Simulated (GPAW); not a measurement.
Crystal: NaFeO3.

```
CELL_PARAMETERS angstrom
3.83048 0.00000 0.00000
0.00000 3.83048 0.00000
0.00000 0.00000 3.83048
ATOMIC_POSITIONS crystal
Fe 0.50000 0.50000 0.50000
Na 0.00000 0.00000 0.00000
O 0.00000 0.50000 0.50000
O 0.50000 0.00000 0.50000
O 0.50000 0.50000 0.00000
```

The cell comes from a database or a generator and needn't be the stable form of this composition.

- Program: GPAW 26.7.0
- Task: relaxation of cell and atoms
- Functional: PBEsol
- Dispersion: D3(BJ)+ATM
- Potentials or basis: PAW data sets generated in the run's folder for this functional
- Cutoff: 800 eV
- Basis: pw
- k mesh: 5 × 5 × 5
- Occupations: fermi-dirac, width 0.05 eV
- Spin: collinear spin, ferromagnetic start
- Starting moments: [3.0, 0.0, 0.0, 0.0, 0.0] μB

At the start: pressure -14.6 GPa; volume 11.24 Å³/atom.

Task: Where does the relaxation end?

Result: Over 4 steps the energy falls by 59.2 meV/atom and the volume is 10.01 Å³/atom (-10.9 %); space group Pm-3m (No. 221, to 0.05 Å); moment 3.78 μB per cell.

The path:
| step | energy change (eV) | largest force (eV/Å) | pressure (GPa) | volume (Å³) |
| --- | --- | --- | --- | --- |
| 1 | 0.0000 | 0.0000 | -14.58 | 56.20 |
| 2 | -0.0425 | 0.0000 | -13.68 | 55.71 |
| 3 | -0.2938 | 0.0000 | 1.48 | 49.54 |
| 4 | -0.2962 | 0.0000 | -0.23 | 50.05 |

Final structure:
```xyz
5
Lattice="3.6853 0.0000 0.0000 0.0000 3.6853 0.0000 0.0000 0.0000 3.6853" Properties=species:S:1:pos:R:3 pbc="T T T"
Fe    1.8427    1.8427    1.8427
Na    0.0000    0.0000    0.0000
O     0.0000    1.8427    1.8427
O     1.8427    0.0000    1.8427
O     1.8427    1.8427    0.0000
```

Caveat: each step starts from the last one's moments, so a moment once lost doesn't come back; the real-space grid changes only in steps as the cell moves; a cell with one magnetic atom can't hold antiferromagnetic order, which such compounds often take; pairwise dispersion overbinds metals, which lowers pressure and volume.

The GPAW run behind this (5 atoms in its input) took 3.5 min of wall time on one thread of Intel Xeon Platinum 8259CL (Skylake/Cascade Lake). The host was shared with other jobs.
